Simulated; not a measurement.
# LiGeN3: a trial structure relaxed, part 3 of 4

The task: take a trial cell of LiGeN3 to zero force and stress, then test the end with a random kick.

DFT PBE, scalar-relativistic, plane waves, PAW. Earlier steps stand in the parts before.

## (4) Full relaxation

The end of the coarse run is made exact in the group found at a tolerance of 0.06 Å and reduced to its primitive cell.

The input, input.yaml:

```yaml
crystal:
  lattice:
    - [-1.8969342041, 1.8969342041, 3.2006588082]
    - [1.8969342041, -1.8969342041, 3.2006588082]
    - [1.8969342041, 1.8969342041, -3.2006588082]
  atoms:
    - { symbol: Li, position: [0.0529016507, 0.0529016507, 0.0] }
    - { symbol: Ge, position: [0.6648290594, 0.6648290594, 0.0] }
    - { symbol: "N", position: [0.3499779576, 0.3499779576, 0.0] }
    - { symbol: "N", position: [0.2736456712, 0.7736456712, 0.5] }
    - { symbol: "N", position: [0.7736456712, 0.2736456712, 0.5] }
basis:
  ecutwfc: 420
kpoints:
  mp_grid: { grid: [14, 14, 14] }
hamiltonian:
  xc: pbe
scf:
  occupations: { method: gaussian, width: 0.1 }
output:
  forces: true
  stress: true
  eigenvalues: true
  write_density: true
  write_potential: true
  elf: true
  volumetric_format: npy
relax:
  adjacent_minimum: "off"
  f_tol: 0.01
  max_steps: 80
  cell: { stress_tol: 0.05 }
```

Run with:

```sh
$ dft run input.yaml --threads 1 --pin off --max-ram 2560MiB --backend cpu --events-out ev --progress --plain --runs-dir out
```

Log:

```text
Warning: RAYON_NUM_THREADS=1 ignored (pool sized by the plan → 1); use --threads N
Engine: dft, aarch64-unknown-linux-gnu
Pseudopotentials: kind: paw
Pseudopotential: Li, paw, valence charge 3, recommended cutoff 420 eV (normal), Li.paw
Pseudopotential: Ge, paw, valence charge 14, recommended cutoff 420 eV (normal), Ge.paw
Pseudopotential: N, paw, valence charge 5, recommended cutoff 420 eV (normal), N.paw
Functional definition: PBE
  parameter kappa = 0.804
  parameter beta = 0.06672455060314922
  exchange = pbe_x(kappa = kappa, mu = beta*pi^2/3)
  correlation = pbe_c(beta = beta)
Crystal: 5 atoms, lattice volume = 46.068 Å³
Basis set: ecut = 420 eV, 903 PW (Γ), exchange–correlation on 60×60×60 points (8 copies of the dense FFT grid, shifted against one another)
Bands: 21, of which v1, the nominal top of the filled ones, is band 16 counted from 1 (15 counted from 0)
Symmetry: 8 space group operations
Space group: I4mm (ITA 107), of the structure as read, at distance tolerance 3.6e-5 Å
k-points: 244 of 2744 (time reversal used)
Non-local potential: Li, projectors of the file, l = 0: 3, l = 1: 2, l = 2: 1
Non-local potential: Ge, projectors of the file, l = 0: 2, l = 1: 2, l = 2: 3, l = 3: 1
Non-local potential: N, projectors of the file, l = 0: 2, l = 1: 2, l = 2: 1
PAW form: soft (Blöchl's): semilocal exchange-correlation on the pseudo side does not see the compensation charge
PAW one-centre angular grid: Li, 110 points (default); XC on 64 Gauss nodes
PAW one-centre angular grid: Ge, 590 points (default); XC on 64 Gauss nodes
PAW one-centre angular grid: N, 110 points (default); XC on 64 Gauss nodes
Initial density: superposition of atomic densities (neutral atoms: chi_scale 0, normalization atom), corrected by the library's trained network
Initial wavefunctions: pseudopotential atomic-orbital guess
Functional: x = pbe(κ = 0.804, μ = 0.2195149727645171), c = pbe(β = 0.06672455060314922)
SCF iter   1: F=—  HF=-5646.381410 eV  |F-HF|=—  |Δ(HF+E_count)|=         —  Δρ=6.60e-3  dr2=8.96e-3  ethr=1.77e-3  ⟨swp⟩=5.2  Hψ=22260  notcnv=0
preconditioner: auto → Kerker (q_TF=auto, 2.568 Å⁻¹)  [metal: Δε(μ)=0.009 eV  Ē_g=17.197 eV  σ=0.100 eV  W_gap=0.05  n_scr=14 (ndim 8)  ℏωp=30.0 eV  f_vac=0.000  D(μ)=0.56/eV (n_scr^D=0)]
SCF iter   2: F=—  HF=-5646.380323 eV  |F-HF|=—  |Δ(HF+E_count)|=   1.09e-3  Δρ=3.55e-3  dr2=3.03e-3  ethr=2.80e-5  ⟨swp⟩=1.6  Hψ=8116  notcnv=0
SCF iter   3: F=—  HF=-5646.380188 eV  |F-HF|=—  |Δ(HF+E_count)|=   1.35e-4  Δρ=7.43e-4  dr2=1.27e-4  ethr=9.48e-6  ⟨swp⟩=2.0  Hψ=8512  notcnv=0
SCF iter   4: F=—  HF=-5646.380001 eV  |F-HF|=—  |Δ(HF+E_count)|=   1.87e-4  Δρ=3.83e-4  dr2=4.93e-5  ethr=3.97e-7  ⟨swp⟩=2.1  Hψ=7439  notcnv=0
SCF iter   5: F=—  HF=-5646.380003 eV  |F-HF|=—  |Δ(HF+E_count)|=   2.65e-6  Δρ=1.37e-4  dr2=6.86e-6  ethr=1.54e-7  ⟨swp⟩=2.2  Hψ=8043  notcnv=0
SCF iter   6: F=—  HF=-5646.379997 eV  |F-HF|=—  |Δ(HF+E_count)|=   6.72e-6  Δρ=3.46e-5  dr2=7.25e-7  ethr=2.15e-8  ⟨swp⟩=2.0  Hψ=8073  notcnv=0
SCF iter   7: F=-5646.379996 eV  HF=-5646.379996 eV  |F-HF|=7.92e-9  |Δ(HF+E_count)|=   1.78e-7  Δρ=7.76e-6  dr2=4.54e-8  ethr=3.13e-10  ⟨swp⟩=8.1  Hψ=32868  notcnv=0
SCF 1 converged in 7 iterations: F = -5646.379996 eV  dr2 = 4.54e-8
relax step   1: F+E_penalty+E_count = -5646.37999641 eV  Δ(F+E_penalty+E_count) = +0.000e0 eV  max|allowed force component| = 3.715e-1 eV/Å  Δτ_max = 0.0000 Å  P = -0.459 GPa  Ω = 46.068 Å³  (7 SCF iters, dr2 threshold 1.00e-7 eV, accepted)
Crystal: 5 atoms, lattice volume = 45.852 Å³
Initial density: handed on by an earlier stage of this run
Initial wavefunctions: those handed on with the density
iter 1 solved again at ethr=4.98e-6 eV; its pass at ethr=3.10e-3 eV (dr2=1.60e-3 eV) is discarded
SCF iter   1: F=—  HF=-5646.387587 eV  |F-HF|=—  |Δ(HF+E_count)|=         —  Δρ=2.95e-3  dr2=1.67e-3  ethr=4.98e-6  ⟨swp⟩=2.0  Hψ=26399  notcnv=0
preconditioner: auto → Kerker (q_TF=auto, 2.570 Å⁻¹)  [metal: Δε(μ)=0.025 eV  Ē_g=17.239 eV  σ=0.100 eV  W_gap=0.14  n_scr=14 (ndim 8)  ℏωp=30.0 eV  f_vac=0.000  D(μ)=0.58/eV (n_scr^D=0)]
SCF iter   2: F=—  HF=-5646.387325 eV  |F-HF|=—  |Δ(HF+E_count)|=   2.62e-4  Δρ=1.53e-3  dr2=5.23e-4  ethr=4.98e-6  ⟨swp⟩=1.0  Hψ=5124  notcnv=0
SCF iter   3: F=—  HF=-5646.387210 eV  |F-HF|=—  |Δ(HF+E_count)|=   1.15e-4  Δρ=2.02e-4  dr2=2.61e-5  ethr=1.63e-6  ⟨swp⟩=2.1  Hψ=8783  notcnv=0
SCF iter   4: F=—  HF=-5646.387203 eV  |F-HF|=—  |Δ(HF+E_count)|=   6.75e-6  Δρ=8.65e-5  dr2=3.62e-6  ethr=8.15e-8  ⟨swp⟩=2.5  Hψ=8266  notcnv=0
SCF iter   5: F=—  HF=-5646.387201 eV  |F-HF|=—  |Δ(HF+E_count)|=   1.72e-6  Δρ=3.80e-5  dr2=5.91e-7  ethr=1.13e-8  ⟨swp⟩=2.0  Hψ=8467  notcnv=0
SCF iter   6: F=-5646.387201 eV  HF=-5646.387201 eV  |F-HF|=4.95e-9  |Δ(HF+E_count)|=   6.91e-8  Δρ=1.03e-5  dr2=5.98e-8  ethr=1.56e-9  ⟨swp⟩=8.1  Hψ=32886  notcnv=0
SCF 2 converged in 6 iterations: F = -5646.387201 eV  dr2 = 5.98e-8
relax step   2: F+E_penalty+E_count = -5646.38720127 eV  Δ(F+E_penalty+E_count) = -7.205e-3 eV  max|allowed force component| = 1.086e-1 eV/Å  Δτ_max = 0.0124 Å  P = -0.290 GPa  Ω = 45.852 Å³  energy of the carried Pulay correction = +7.499e-4 eV  (6 SCF iters, dr2 threshold 5.00e-7 eV, accepted)
Crystal: 5 atoms, lattice volume = 45.657 Å³
Basis set: ecut = 420 eV, 887 PW (Γ), exchange–correlation on 60×60×60 points (8 copies of the dense FFT grid, shifted against one another)
iter 1 solved again at ethr=1.33e-6 eV; its pass at ethr=3.10e-3 eV (dr2=4.24e-4 eV) is discarded
SCF iter   1: F=—  HF=-5646.389100 eV  |F-HF|=—  |Δ(HF+E_count)|=         —  Δρ=1.70e-3  dr2=4.35e-4  ethr=1.33e-6  ⟨swp⟩=2.1  Hψ=26229  notcnv=0
preconditioner: auto → Kerker (q_TF=auto, 2.571 Å⁻¹)  [metal: Δε(μ)=0.025 eV  Ē_g=17.267 eV  σ=0.100 eV  W_gap=0.14  n_scr=14 (ndim 8)  ℏωp=30.1 eV  f_vac=0.000  D(μ)=0.55/eV (n_scr^D=0)]
SCF iter   2: F=—  HF=-5646.389027 eV  |F-HF|=—  |Δ(HF+E_count)|=   7.31e-5  Δρ=8.79e-4  dr2=1.31e-4  ethr=1.33e-6  ⟨swp⟩=1.0  Hψ=5124  notcnv=0
SCF iter   3: F=—  HF=-5646.389007 eV  |F-HF|=—  |Δ(HF+E_count)|=   1.96e-5  Δρ=1.10e-4  dr2=6.05e-6  ethr=4.08e-7  ⟨swp⟩=2.8  Hψ=8592  notcnv=0
SCF iter   4: F=—  HF=-5646.389007 eV  |F-HF|=—  |Δ(HF+E_count)|=   4.55e-8  Δρ=5.05e-5  dr2=1.29e-6  ethr=1.89e-8  ⟨swp⟩=2.3  Hψ=7869  notcnv=0
iter 5 did not close the SCF: its close was put off for the readings that it lacked (scf_convergence_deferred on its scf_iter line)
SCF iter   5: F=-5646.389007 eV  HF=-5646.389007 eV  |F-HF|=5.42e-9  |Δ(HF+E_count)|=   6.97e-7  Δρ=1.69e-5  dr2=1.53e-7  ethr=4.04e-9  ⟨swp⟩=2.1  Hψ=8486  notcnv=0
SCF iter   6: F=-5646.389007 eV  HF=-5646.389007 eV  |F-HF|=4.00e-11  |Δ(HF+E_count)|=   4.35e-8  Δρ=4.06e-6  dr2=6.02e-9  ethr=4.78e-10  ⟨swp⟩=5.3  Hψ=30615  notcnv=0
SCF 3 converged in 6 iterations: F = -5646.389007 eV  dr2 = 6.02e-9
relax step   3: F+E_penalty+E_count = -5646.38900675 eV  Δ(F+E_penalty+E_count) = -1.805e-3 eV  max|allowed force component| = 5.405e-2 eV/Å  Δτ_max = 0.0075 Å  P = +0.214 GPa  Ω = 45.657 Å³  energy of the carried Pulay correction = +1.432e-3 eV  (6 SCF iters, dr2 threshold 5.00e-7 eV, accepted)
[... 12 lines left out ...]
relax step   4: F+E_penalty+E_count = -5646.38911854 eV  Δ(F+E_penalty+E_count) = -1.118e-4 eV  max|allowed force component| = 3.262e-2 eV/Å  Δτ_max = 0.0011 Å  P = +0.057 GPa  Ω = 45.683 Å³  energy of the carried Pulay correction = +1.340e-3 eV  (6 SCF iters, dr2 threshold 4.52e-7 eV, accepted)
[... 12 lines left out ...]
relax step   5: F+E_penalty+E_count = -5646.38915155 eV  Δ(F+E_penalty+E_count) = -3.301e-5 eV  max|allowed force component| = 3.504e-3 eV/Å  Δτ_max = 0.0015 Å  P = +0.008 GPa  Ω = 45.689 Å³  energy of the carried Pulay correction = +1.320e-3 eV  (6 SCF iters, dr2 threshold 6.65e-8 eV, accepted)
[... 10 lines left out ...]
relax step   6: F+E_penalty+E_count = -5646.38776409 eV  Δ(F+E_penalty+E_count) = +1.387e-3 eV  max|allowed force component| = 3.526e-3 eV/Å  Δτ_max = 0.0000 Å  P = -0.036 GPa  Ω = 45.689 Å³  stress off target by 7.30e-2 GPa  SCF on the basis re-selected at this cell (its energy is not comparable with the rows above)  (6 SCF iters)
[... 11 lines left out ...]
relax step   7: F+E_penalty+E_count = -5646.38778293 eV  Δ(F+E_penalty+E_count) = -1.884e-5 eV  max|allowed force component| = 6.915e-4 eV/Å  Δτ_max = 0.0007 Å  P = -0.015 GPa  Ω = 45.683 Å³  energy of the carried Pulay correction = +1.384e-5 eV  (6 SCF iters, dr2 threshold 1.33e-8 eV, accepted)
iter 1 solved again at ethr=1.23e-7 eV; its pass at ethr=3.10e-3 eV (dr2=3.94e-5 eV) is discarded
SCF iter   1: F=—  HF=-5646.387777 eV  |F-HF|=—  |Δ(HF+E_count)|=         —  Δρ=1.80e-6  dr2=3.81e-10  ethr=1.23e-7  ⟨swp⟩=3.0  Hψ=34071  notcnv=0
eigensolver tolerance schedule: the retry pair's looser diagonalisation over-reported the residual by 103394.65 of it (diagonalisation noise at an unbounded share of the residual, at the tolerance the schedule requests for it); recorded, not acted on — ethr = c·dr2/N_el stays at c = 1.0e-1
SCF iter   2: F=—  HF=-5646.387772 eV  |F-HF|=—  |Δ(HF+E_count)|=   4.35e-6  Δρ=8.38e-7  dr2=8.02e-11  ethr=1.19e-12  ⟨swp⟩=3.0  Hψ=12948  notcnv=0
iter 3 did not close the SCF: its close was put off for the readings that it lacked (scf_convergence_deferred on its scf_iter line)
SCF iter   3: F=-5646.387772 eV  HF=-5646.387772 eV  |F-HF|=7.09e-11  |Δ(HF+E_count)|=  1.58e-10  Δρ=4.84e-7  dr2=3.47e-11  ethr=1.00e-12  ⟨swp⟩=1.0  Hψ=5124  notcnv=0
iter 4 did not close the SCF: its close was put off for the readings that it lacked (scf_convergence_deferred on its scf_iter line)
SCF iter   4: F=-5646.387772 eV  HF=-5646.387772 eV  |F-HF|=1.82e-12  |Δ(HF+E_count)|=  8.00e-11  Δρ=8.44e-8  dr2=2.62e-12  ethr=1.00e-12  ⟨swp⟩=1.0  Hψ=5124  notcnv=0
iter 5 did not close the SCF: its close was put off for the readings that it lacked (scf_convergence_deferred on its scf_iter line)
SCF iter   5: F=-5646.387772 eV  HF=-5646.387772 eV  |F-HF|=9.09e-13  |Δ(HF+E_count)|=  2.73e-12  Δρ=5.41e-8  dr2=1.01e-12  ethr=1.00e-12  ⟨swp⟩=1.0  Hψ=5124  notcnv=0
iter 6 did not close the SCF: its close was put off for the readings that it lacked (scf_convergence_deferred on its scf_iter line)
SCF iter   6: F=-5646.387772 eV  HF=-5646.387772 eV  |F-HF|=1.82e-12  |Δ(HF+E_count)|=  1.82e-12  Δρ=2.31e-8  dr2=1.35e-13  ethr=1.00e-12  ⟨swp⟩=1.0  Hψ=5124  notcnv=0
SCF iter   7: F=-5646.387772 eV  HF=-5646.387772 eV  |F-HF|=9.09e-13  |Δ(HF+E_count)|=  9.09e-13  Δρ=1.05e-8  dr2=1.70e-14  ethr=1.00e-12  ⟨swp⟩=2.4  Hψ=15275  notcnv=0
SCF 8 converged in 7 iterations: F = -5646.387772 eV  dr2 = 1.70e-14
relax step   8: F+E_penalty+E_count = -5646.38777217 eV  Δ(F+E_penalty+E_count) = +1.076e-5 eV  max|allowed force component| = 6.868e-4 eV/Å  Δτ_max = 0.0000 Å  P = -0.015 GPa  Ω = 45.683 Å³  stress off target by 2.18e-2 GPa  SCF on the basis re-selected at this cell (its energy is not comparable with the rows above)  (7 SCF iters)
basis re-selected at this cell: Δ(F+E_penalty+E_count) = +1.076e-5 eV, ΔP = -0.000 GPa vs the last step (what re-selecting the basis moved, of the pressure what is left beyond the Pulay correction that the steps carried, after the strain that the cell walked since its last selection, with what the two solves' SCF thresholds leave and, on support functions, any second-order correction that the steps lacked; it is no measure of the basis error at this ecutwfc). This SCF's stress stands 2.18e-2 GPa from its target on what of the cell is left free (relax.cell.stress_tol is 5.00e-2 GPa) and its largest allowed force component is 6.87e-4 eV/Å (relax.f_tol is 1.00e-2 eV/Å): within both
SCF converged after 7 iterations
Free energy (F): -5646.387772 eV
Harris-Foulkes:  -5646.387772 eV  (|F-HF|=9.09e-13)
Internal energy: -5646.384976 eV  (E = F + TS)
E sigma→0 (E₀):  -5646.386374 eV
Entropy (-TS):   -0.002796 eV (-0.559 meV/atom)
Fermi energy:    10.401997 eV
--- Per-component energies (eV) ---
  E_band       = -174.381915
  E_kinetic    = 512.720973
  E_local      = -2849.676233  (includes V_loc(G=0)·N_el)
  E_nonlocal   = 528.325500
  E_hartree    = 1161.826675
  E_xc         = -264.387988
  E_vxc        = -304.984556  (∫ρ·V_xc dr)
  E_paw        = -2422.600042  (= ΣΔE_a)
  E_vpaw       = -384.421653  (= ΣTr[D̂ρ^β])
  E_aug_tail   = 0.000704  (compensation charges beyond the density's cutoff)
  E_ewald      = -2312.594565
  E_smearing   = -0.002796  (= −TS)
  E_closure    = -0.000000  (closes the sum)
  Σ components = -5646.387772   (vs F -5646.387772, Δ=0.00e0)
--- Forces (eV/Å), atoms counted from 1 ---
  atom   1  Li    -0.00000000     0.00000000     0.00063802
  atom   2  Ge     0.00000000     0.00000000    -0.00007882
  atom   3  N      0.00000000    -0.00000000     0.00068685
  atom   4  N      0.00000000     0.00000000    -0.00062288
  atom   5  N     -0.00000000     0.00000000    -0.00062288
  max |Σ_I F_I| component: 2.89e-7 eV/Å
--- Stress (GPa, compression-positive) ---
       -0.011179      -0.000000      -0.000000
       -0.000000      -0.011179       0.000000
       -0.000000       0.000000      -0.021798
  P = ⅓ Tr σ = -0.0147 GPa (-0.147 kbar)
--- Band table (eV; the first three rows and the last of 244) ---
  k-point 0: bands = ["-36.3314", "-15.2971", "-15.2669", "-15.2418", "-15.2418", "-15.1852", "-8.8346", "-2.5301", "-1.2864", "2.9755", "2.9755", "3.9371", "6.4560", "6.4560", "6.7640", "7.6212", "10.7626", "12.0578", "12.0578", "14.8054", "16.9134"]
  k-point 1: bands = ["-36.3313", "-15.2964", "-15.2650", "-15.2419", "-15.2419", "-15.1857", "-8.7562", "-2.6876", "-1.4625", "2.8628", "3.2517", "4.1140", "6.0884", "6.3726", "7.0020", "7.6138", "10.8220", "12.2519", "12.3044", "14.7906", "16.7967"]
  k-point 2: bands = ["-36.3311", "-15.2946", "-15.2600", "-15.2419", "-15.2418", "-15.1872", "-8.5228", "-3.0720", "-1.9084", "2.4507", "3.9779", "4.5495", "5.5881", "6.1168", "7.3633", "7.6996", "11.0235", "12.6748", "12.8430", "14.7023", "16.5765"]
  k-point 243: bands = ["-36.3302", "-15.3084", "-15.2722", "-15.2351", "-15.2351", "-15.1839", "-7.8940", "-3.4889", "-2.8708", "2.0644", "2.0644", "3.6705", "7.1783", "7.1783", "8.7010", "9.4299", "9.5956", "14.2321", "14.2321", "15.5078", "17.5503"]
--- Relaxed structure (6 steps of the walk, 6 accepted, 2 SCFs on fresh bases) ---
  F+E_penalty+E_count = -5646.38777217 eV   max|allowed force component| = 6.868e-4 eV/Å   (the final SCF, on the basis selected at the relaxed cell)
  cell:  # Å, volume = 45.6830 Å³
    - [-1.895942699916857, 1.895942699916857, 3.1771972639625075]
    - [1.895942699916857, -1.895942699916857, 3.1771972639625075]
    - [1.895942699916857, 1.895942699916857, -3.1771972639625075]
  atoms:
    - { symbol: Li, position: [0.05031025097644557, 0.05031025097644557, -1.2492779531418327e-33] }
    - { symbol: Ge, position: [0.6638514355770513, 0.6638514355770513, -2.096188187450463e-33] }
    - { symbol: N, position: [0.34738579175556544, 0.34738579175556544, 7.275486945686097e-34] }
    - { symbol: N, position: [0.2767262658954687, 0.7767262658954688, 0.49999999999999994] }
    - { symbol: N, position: [0.7767262658954688, 0.2767262658954687, 0.49999999999999994] }
```

It took 3.6 min on 1 thread of Arm Neoverse V1, shared host; peak memory 0.54 GiB.

The steps of the relaxation:

| step | energy from step 1 (eV/cell) | largest force component (eV/Å) | pressure (GPa) | volume (Å³) |
| --- | --- | --- | --- | --- |
| 1 | 0.0000 | 0.3715 | -0.46 | 46.07 |
| 2 | -0.0072 | 0.1086 | -0.29 | 45.85 |
| 3 | -0.0090 | 0.0541 | 0.21 | 45.66 |
| 4 | -0.0091 | 0.0326 | 0.06 | 45.68 |
| 5 | -0.0092 | 0.0035 | 0.01 | 45.69 |
| 6 | -0.0078 | 0.0035 | -0.04 | 45.69 |
| 7 | -0.0078 | 0.0007 | -0.01 | 45.68 |
| 8 | -0.0078 | 0.0007 | -0.01 | 45.68 |

Step 1 is the start. Steps 6, 8 each repeat the geometry before them on a plane-wave basis chosen anew, so the energy can jump there without any move.

Lengths and angles in the start's conventional setting:

|  | before | after | change |
| --- | --- | --- | --- |
| a (Å) | 3.794 | 3.792 | -0.1 % |
| b (Å) | 3.794 | 3.792 | -0.1 % |
| c (Å) | 6.401 | 6.354 | -0.7 % |
| volume (Å³/atom) | 9.21 | 9.14 | -0.8 % |
| shortest distance (Å) | 1.902 | 1.888 | -0.7 % |
| space group (0.01 Å) | I4mm | I4mm | same |

The run keeps the 8 symmetry operations of the start, so it could not have lowered the symmetry.

The maps below are laid out on this run's own conventional cell (a, b, c = 3.792, 3.792, 6.354 Å).

Density in a lattice plane of the grid's cell (edges 3.79 and 6.35 Å, at 0.000 of the third edge), which holds Li and Ge and N.

Values in e/Å³, 12 rows by 8 columns:
```
 0.11  0.09  0.14  0.34  0.54  0.34  0.13  0.09
 0.27  0.24  0.40  1.66  3.25  1.65  0.40  0.25
 3.17  1.07  0.69  2.34  3.65  2.34  0.69  1.07
51.23  6.73  0.57  0.77  1.18  0.78  0.57  6.73
 5.36  1.33  0.28  0.18  0.18  0.18  0.28  1.33
 0.76  0.47  0.16  0.09  0.09  0.09  0.16  0.46
 2.84  1.31  0.31  0.35  0.54  0.35  0.31  1.32
 3.74  2.13  0.59  1.56  3.25  1.56  0.59  2.13
 1.57  0.83  0.48  1.94  3.65  1.93  0.48  0.83
 0.29  0.19  0.20  0.62  1.18  0.62  0.20  0.19
 6.39  1.06  0.08  0.13  0.18  0.13  0.08  1.06
 4.14  0.62  0.06  0.08  0.09  0.08  0.06  0.62
```
Columns run along the first of these edges and rows up along the second, over one cell in 8 and 12 even steps from the bottom left corner. Atoms in the plane (fractional): Li at (0.00, 0.05), Ge at (0.00, 0.66), N at (0.00, 0.35), N at (0.50, 0.28), N at (0.50, 0.78).

ELF in the same plane.

Values, 12 rows by 8 columns:
```
0.04 0.07 0.32 0.69 0.80 0.69 0.32 0.07
0.31 0.30 0.60 0.83 0.66 0.83 0.60 0.30
0.14 0.27 0.61 0.79 0.19 0.78 0.61 0.27
0.15 0.10 0.41 0.80 0.83 0.80 0.41 0.10
0.13 0.25 0.27 0.33 0.37 0.33 0.27 0.25
0.66 0.52 0.16 0.07 0.08 0.07 0.16 0.52
0.78 0.78 0.26 0.53 0.80 0.53 0.27 0.78
0.21 0.72 0.41 0.77 0.66 0.77 0.41 0.72
0.88 0.75 0.35 0.63 0.19 0.63 0.35 0.75
0.15 0.13 0.23 0.72 0.83 0.72 0.23 0.13
0.97 0.38 0.05 0.28 0.37 0.28 0.05 0.38
1.00 0.34 0.02 0.08 0.08 0.08 0.02 0.35
```
Columns run along the first of these edges and rows up along the second, over one cell in 8 and 12 even steps from the bottom left corner. Atoms in the plane (fractional): Li at (0.00, 0.05), Ge at (0.00, 0.66), N at (0.00, 0.35), N at (0.50, 0.28), N at (0.50, 0.78).

Both are smooth fields of the valence electrons: close to the nuclei they are not physical.

The highest ELF values outside the cores: 0.90 in the shell around N, 0.6 Å from N; 0.89 beside N, off the lines to its neighbours, 0.6 Å from N; 0.88 on the N–Li line, 0.6 Å from N.

## (5) Reference for the kick test

The input, input.yaml:

```yaml
crystal:
  lattice:
    - [0.0, -3.7918853998, 0.0]
    - [1.8959426999, -1.8959426999, -3.177197264]
    - [5.6878280998, -1.8959426999, 3.177197264]
  atoms:
    - { symbol: Li, position: [0.0251551255, 0.9245346235, 0.0251551255] }
    - { symbol: Li, position: [0.5251551255, 0.4245346235, 0.5251551255] }
    - { symbol: Ge, position: [0.3319257178, 0.0042228466, 0.3319257178] }
    - { symbol: Ge, position: [0.8319257178, 0.5042228466, 0.8319257178] }
    - { symbol: "N", position: [0.1736928959, 0.4789213124, 0.1736928959] }
    - { symbol: "N", position: [0.6736928959, 0.9789213124, 0.6736928959] }
    - { symbol: "N", position: [0.8883631329, 0.8349106012, 0.3883631329] }
    - { symbol: "N", position: [0.3883631329, 0.3349106012, 0.8883631329] }
    - { symbol: "N", position: [0.6383631329, 0.5849106012, 0.1383631329] }
    - { symbol: "N", position: [0.1383631329, 0.0849106012, 0.6383631329] }
basis:
  ecutwfc: 420
kpoints:
  mp_grid: { grid: [6, 6, 6] }
hamiltonian:
  xc: pbe
scf:
  occupations: { method: gaussian, width: 0.2 }
  lower_state_search: "off"
output:
  forces: true
  stress: true
  eigenvalues: true
```

Run with:

```sh
$ dft run input.yaml --threads 1 --pin off --max-ram 2560MiB --backend cpu --events-out ev --progress --plain --runs-dir out
```

Log, shortened:

```text
Warning: RAYON_NUM_THREADS=1 ignored (pool sized by the plan → 1); use --threads N
[...]
[... 5 set-up lines as earlier in the session ...]
[...]
Crystal: 10 atoms, lattice volume = 91.366 Å³
[...]
  atom   5  N      0.00001331     0.00000000     0.18161041
  atom   6  N      0.00001331     0.00000000     0.18161041
  atom   7  N     -0.00031521     0.00000000     0.02493154
  atom   8  N     -0.00031521     0.00000000     0.02493154
[...]
--- Stress (GPa, compression-positive) ---
        0.091486      -0.000000       0.000512
       -0.000000       0.541935       0.000000
        0.000512       0.000000       0.474155
  P = ⅓ Tr σ = 0.3692 GPa (3.692 kbar)
--- Band table (eV; the first three rows and the last of 68) ---
[...]
```

Run time: 26 s. Hardware: 1 thread of Arm Neoverse V1, shared host; peak memory 0.45 GiB.

The cell holds 10 atoms, 2 times the relaxed one.

[end of part 3 of 4]
